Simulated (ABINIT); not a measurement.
The system is GaGe3.

```
CELL_PARAMETERS angstrom
0.00000 3.38717 3.38717
3.38717 0.00000 3.38717
3.38717 3.38717 0.00000
ATOMIC_POSITIONS crystal
Ge 0.50000 0.50000 0.50000
Ge 0.75000 0.75000 0.75000
Ge 0.25000 0.25000 0.25000
Ga 0.00000 0.00000 0.00000
```

The cell comes from a database or a generator and needn't be the stable form of this composition.

* Program: ABINIT 10.8.3 (patched build)
* Task: single point
* Functional: PBEsol
* Potentials or basis: PseudoDojo NC SR PBEsol v0.4.1 standard
* Cutoff: 1088 eV
* k mesh: 7 × 7 × 7
* Occupations: fermi-dirac, width 0.05 eV
* Spin: no spin polarisation

On this cell: pressure -3.9 GPa; largest force zero by symmetry; band gap on the k mesh none (metal or under the smearing width).

The same run follows on a disturbed copy (atoms moved at random, drawn with an rms of 0.05 Å):

```
Ge Ga
1.0
     0.00000    3.38717    3.38717
     3.38717    0.00000    3.38717
     3.38717    3.38717    0.00000
Ge Ga
3 1
Direct
  0.50734 0.50116 0.49465
  0.75945 0.75176 0.74618
  0.24907 0.25508 0.25198
  0.00983 0.98232 0.01066
```

What does the disturbed cell give?

The energy (extrapolated to zero smearing) moves by +2.0 meV/atom; pressure -3.8 GPa; largest force 0.157 eV/Å; band gap on the k mesh none (metal or under the smearing width).

Forces in eV/Å, atoms in the order of the input:
```
Ge   0.020  0.028 -0.026
Ge   0.008  0.018 -0.054
Ge  -0.074  0.062 -0.023
Ga   0.046 -0.109  0.103
```

Stress tensor (GPa, compression positive):
```
-3.83 -0.01  0.03
-0.01 -3.79 -0.08
 0.03 -0.08 -3.80
```

Of two timed runs behind this (PBEsol single point; inputs of 4 atoms), the shorter took 3.8 min of wall time and the longer 39 min, on one thread of Arm Neoverse V1 or Arm Neoverse V2. Launch command: `abinit run.abi > log 2>&1`. The hosts were shared with other jobs, which can slow a run.
